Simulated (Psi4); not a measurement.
**CH2Br2 (dibromomethane): a chain of runs**

Aim: a geometry optimisation (TPSS/6-31G*), then vibrational wavenumbers of CH2Br2 (dibromomethane). 

The results are computed with Psi4 1.11.

**Measured values to compare with.**

From NIST CCCBDB, for the gas: dipole moment 1.43 D.

The results are compared with them further down.

### 1 The structure to begin with

CH2Br2 has 5 atoms, charge 0, and is taken as a singlet. SMILES: `BrCBr`. Geometry: relaxed at PBE0-D4/def2-TZVP. The run starts from this shape.

Bond lengths: Br1–C2 1.922 Å, C2–Br3 1.922 Å, C2–H4 1.084 Å, C2–H5 1.084 Å. Angles: Br1–C2–Br3 113.8°, Br1–C2–H4 107.8°, Br1–C2–H5 107.8°, Br3–C2–H4 107.8°, Br3–C2–H5 107.8°, H4–C2–H5 112.1°.

### 2 A structure relaxation at TPSS/6-31G(d) (density fitting with def2-universal-jkfit, Cartesian functions) (run 1)

ch2br2.xyz reads:

```xyz
5
CH2Br2
Br    -0.582370    -0.873340     1.500320
C     -0.105050     0.124070    -0.071970
Br     1.613500    -0.344140    -0.794330
H     -0.075830     1.173320     0.198040
H     -0.850250    -0.079900    -0.832070
```

run_ase.py reads:

```python
import numpy as np
from ase.calculators.psi4 import Psi4
from ase.io import read
from ase.optimize import FIRE

atoms = read('ch2br2.xyz')
calc = Psi4(atoms=atoms, method='tpss', basis='6-31G*', memory='1600MB', num_threads=1, charge=0, multiplicity=1, label='ch2br2')
calc.psi4.set_options({'df_basis_scf': 'def2-universal-jkfit'})
atoms.calc = calc

opt = FIRE(atoms)
done = opt.run(fmax=0.05, steps=60)
print('converged:', done)
for s, p in zip(atoms.symbols, atoms.positions):
    print(f'{s:2s} {p[0]:12.6f} {p[1]:12.6f} {p[2]:12.6f}')
```

Command:

```console
$ python run_ase.py
```

ch2br2.dat:

```text
[...]
  Running in c1 symmetry.
[...]
  Nuclear repulsion =  347.047449457260882
[...]
  Multiplicity = 1
[...]
  Nalpha       = 39
  Nbeta        = 39
[...]
    Number of basis functions: 89
[...]
   @DF-RKS iter   1: -5186.14685693707088   -2.35503e+00   2.67588e-02 ADIIS/DIIS
[...]
   @DF-RKS iter  10: -5186.83827003412898   -4.72937e-11   9.11509e-09 DIIS
[...]
    Orbital Energies [Eh]
    ---------------------
    Doubly Occupied:
       1A   -481.735440     2A   -481.735438     3A    -61.968626
       4A    -61.968624     5A    -55.808375     6A    -55.808370
       7A    -55.803768     8A    -55.803766     9A    -55.803574
      10A    -55.803572    11A    -10.118458    12A     -8.497218
      13A     -8.497216    14A     -6.344067    15A     -6.344056
      16A     -6.329016    17A     -6.329014    18A     -6.328394
      19A     -6.328392    20A     -2.489660    21A     -2.489642
      22A     -2.485935    23A     -2.485928    24A     -2.485494
      25A     -2.485445    26A     -2.474224    27A     -2.474221
      28A     -2.474214    29A     -2.474212    30A     -0.792538
      31A     -0.722998    32A     -0.616831    33A     -0.450495
      34A     -0.400554    35A     -0.383873    36A     -0.275314
[...]
  @DF-RKS Final Energy: -5186.83827003412898
   => Energetics <=
    Nuclear Repulsion Energy =            347.0474494572608819
    One-Electron Energy =               -7906.9173654293372238
    Two-Electron Energy =                2561.5108804232818329
    DFT Exchange-Correlation Energy =    -188.4792344853350130
    Empirical Dispersion Energy =           0.0000000000000000
    VV10 Nonlocal Energy =                  0.0000000000000000
    Total Energy =                      -5186.8382700341289819
[...]
 Multipole Moments:
 ------------------------------------------------------------------------------------
     Multipole            Electronic (a.u.)      Nuclear  (a.u.)        Total (a.u.)
 ------------------------------------------------------------------------------------
 L = 1.  Multiply by 2.5417464519 to convert [e a0] to [Debye]
 Dipole X            :          2.2896717           -2.6810194           -0.3913477
 Dipole Y            :         -2.7034297            3.1655232            0.4620935
 Dipole Z            :          1.5676281           -1.8355975           -0.2679695
 Magnitude           :                                                    0.6621866
[...]
  -Total Gradient:
     Atom            X                  Y                   Z
    ------   -----------------  -----------------  -----------------
       1        0.000547731366     0.000204911383    -0.000661041993
       2        0.000301231257    -0.000351965959     0.000202434233
       3       -0.000653396326    -0.000083052497     0.000592214964
       4       -0.000210154856    -0.000056813346    -0.000213913950
       5        0.000007327390     0.000295485517     0.000075346447
[...]
```

Standard output:

```text
Step     Time          Energy          fmax
FIRE:    0 hh:mm:ss  -141141.034637        0.682896
FIRE:    1 hh:mm:ss  -141141.044556        0.505905
FIRE:    2 hh:mm:ss  -141141.054692        0.225701
FIRE:    3 hh:mm:ss  -141141.057202        0.224753
FIRE:    4 hh:mm:ss  -141141.057369        0.197165
FIRE:    5 hh:mm:ss  -141141.057628        0.146116
FIRE:    6 hh:mm:ss  -141141.057869        0.079595
FIRE:    7 hh:mm:ss  -141141.058017        0.057331
FIRE:    8 hh:mm:ss  -141141.058079        0.076076
FIRE:    9 hh:mm:ss  -141141.058124        0.081409
FIRE:   10 hh:mm:ss  -141141.058201        0.089242
FIRE:   11 hh:mm:ss  -141141.058317        0.070229
FIRE:   12 hh:mm:ss  -141141.058412        0.045547
converged: True
Br    -0.597606    -0.883995     1.524735
C     -0.108976     0.128678    -0.074621
Br     1.638569    -0.345083    -0.812029
H     -0.076093     1.180881     0.199518
H     -0.855688    -0.080713    -0.837472
```

It took 2.3 min on 1 thread of AMD EPYC 7B13 (Zen 3), shared host; peak memory 1 GiB.

Steps, from the record of the run:

```
step  energy from the first frame kept (eV)  largest force (eV/Å)
   0                                 0.0000                0.6829
   1                                -0.0099                0.5059
   2                                -0.0201                0.2257
   3                                -0.0226                0.2248
   4                                -0.0227                0.1972
   5                                -0.0230                0.1461
   6                                -0.0232                0.0796
   7                                -0.0234                0.0573
   8                                -0.0234                0.0761
   9                                -0.0235                0.0814
  10                                -0.0236                0.0892
  11                                -0.0237                0.0702
  12                                -0.0238                0.0455
```

After the run. Bond lengths: Br1–C2 1.955 Å, C2–Br3 1.955 Å, C2–H4 1.088 Å, C2–H5 1.088 Å. Angles: Br1–C2–Br3 114.0°, Br1–C2–H4 107.6°, Br1–C2–H5 107.6°, Br3–C2–H4 107.6°, Br3–C2–H5 107.6°, H4–C2–H5 112.6°.

### 3 Vibrational wavenumbers at TPSS/6-31G(d) (density fitting with def2-universal-jkfit, Cartesian functions) (run 2)

ch2br2.sdf reads:

```

     RDKit          3D

  5  4  0  0  0  0  0  0  0  0999 V2000
   -0.6018   -0.8790    1.5219 Br  0  0  0  0  0  0  0  0  0  0  0  0
   -0.1132    0.1336   -0.0775 C   0  0  0  0  0  0  0  0  0  0  0  0
    1.6344   -0.3401   -0.8149 Br  0  0  0  0  0  0  0  0  0  0  0  0
   -0.0803    1.1858    0.1966 H   0  0  0  0  0  0  0  0  0  0  0  0
   -0.8599   -0.0757   -0.8403 H   0  0  0  0  0  0  0  0  0  0  0  0
  2  1  1  0
  3  2  1  0
  4  2  1  0
  5  2  1  0
M  END
$$$$
```

run_ase.py reads:

```python
import numpy as np
from ase.calculators.psi4 import Psi4
from ase.io import read
from ase.vibrations import Vibrations

atoms = read('ch2br2.sdf')
calc = Psi4(atoms=atoms, method='tpss', basis='6-31G*', memory='1600MB', num_threads=1, charge=0, multiplicity=1, label='calc')
calc.psi4.set_options({'df_basis_scf': 'def2-universal-jkfit'})
atoms.calc = calc

vib = Vibrations(atoms, delta=0.02)
vib.run()
vib.summary()
```

Command:

```console
$ python run_ase.py
```

calc.dat (excerpt; [...] marks lines left out):

```text
[...]
  Running in c1 symmetry.
[...]
  Nuclear repulsion =  347.140432304918818
[...]
  Multiplicity = 1
[...]
  Nalpha       = 39
  Nbeta        = 39
[...]
    Number of basis functions: 89
[...]
   @DF-RKS iter   1: -5186.14639436582638   -2.35136e+00   2.67574e-02 ADIIS/DIIS
[...]
   @DF-RKS iter  11: -5186.83812098876115   -2.45564e-11   6.40418e-09 DIIS
[...]
  @DF-RKS Final Energy: -5186.83812098876115
   => Energetics <=
    Nuclear Repulsion Energy =            347.1404323049188179
    One-Electron Energy =               -7907.0951559496406844
    Two-Electron Energy =                2561.6009520993284241
    DFT Exchange-Correlation Energy =    -188.4843494433679894
    Empirical Dispersion Energy =           0.0000000000000000
    VV10 Nonlocal Energy =                  0.0000000000000000
    Total Energy =                      -5186.8381209887611476
[...]
 Multipole Moments:
 ------------------------------------------------------------------------------------
     Multipole            Electronic (a.u.)      Nuclear  (a.u.)        Total (a.u.)
 ------------------------------------------------------------------------------------
 L = 1.  Multiply by 2.5417464519 to convert [e a0] to [Debye]
 Dipole X            :          2.2922679           -2.6811205           -0.3888527
 Dipole Y            :         -2.7019729            3.1654066            0.4634337
 Dipole Z            :          1.5446200           -1.8151594           -0.2705395
 Magnitude           :                                                    0.6626981
[...]
  -Total Gradient:
     Atom            X                  Y                   Z
    ------   -----------------  -----------------  -----------------
       1        0.000350208828     0.000350432801    -0.001314557372
       2       -0.005737414458    -0.002327773900    -0.007050163629
       3       -0.000073909715    -0.000103359176     0.000793743632
       4       -0.000396942487    -0.000074479391    -0.000281750787
       5        0.005847090005     0.002158518031     0.007844081298
[...]
```

On the terminal:

```text
---------------------
  #    meV     cm^-1
---------------------
  0    2.5i     20.0i
  1    1.4i     11.3i
  2    1.2i      9.6i
  3    0.2i      1.4i
  4    0.0       0.2
  5    0.2       1.2
  6   20.2     163.0
  7   70.0     564.3
  8   74.7     602.4
  9  100.7     812.4
 10  137.4    1108.1
 11  151.4    1221.3
 12  180.3    1454.0
 13  388.5    3133.4
 14  399.8    3224.7
---------------------
Zero-point energy: 0.762 eV
```

It took 5.7 min on 1 thread of AMD EPYC 7B13 (Zen 3), shared host; peak memory 1.3 GiB.

### 4 What came out

| quantity | value |
| --- | --- |
| run 1, TPSS/6-31G*: total energy at the end | -5186.83827 Eh |
| run 1, TPSS/6-31G*: dipole moment | 1.68 D |
| run 1, TPSS/6-31G*: HOMO energy | -6.99 eV |
| run 1, TPSS/6-31G*: LUMO energy | -2.06 eV |
| run 1, TPSS/6-31G*: HOMO–LUMO gap | 4.94 eV |

What this shows: The optimisation (run 1, TPSS/6-31G*) took 12 steps and changed the energy by -0.024 eV. Experiment gives 1.43 D for the dipole moment (NIST CCCBDB), so the computed value is 0.25 D (18 %) too high.
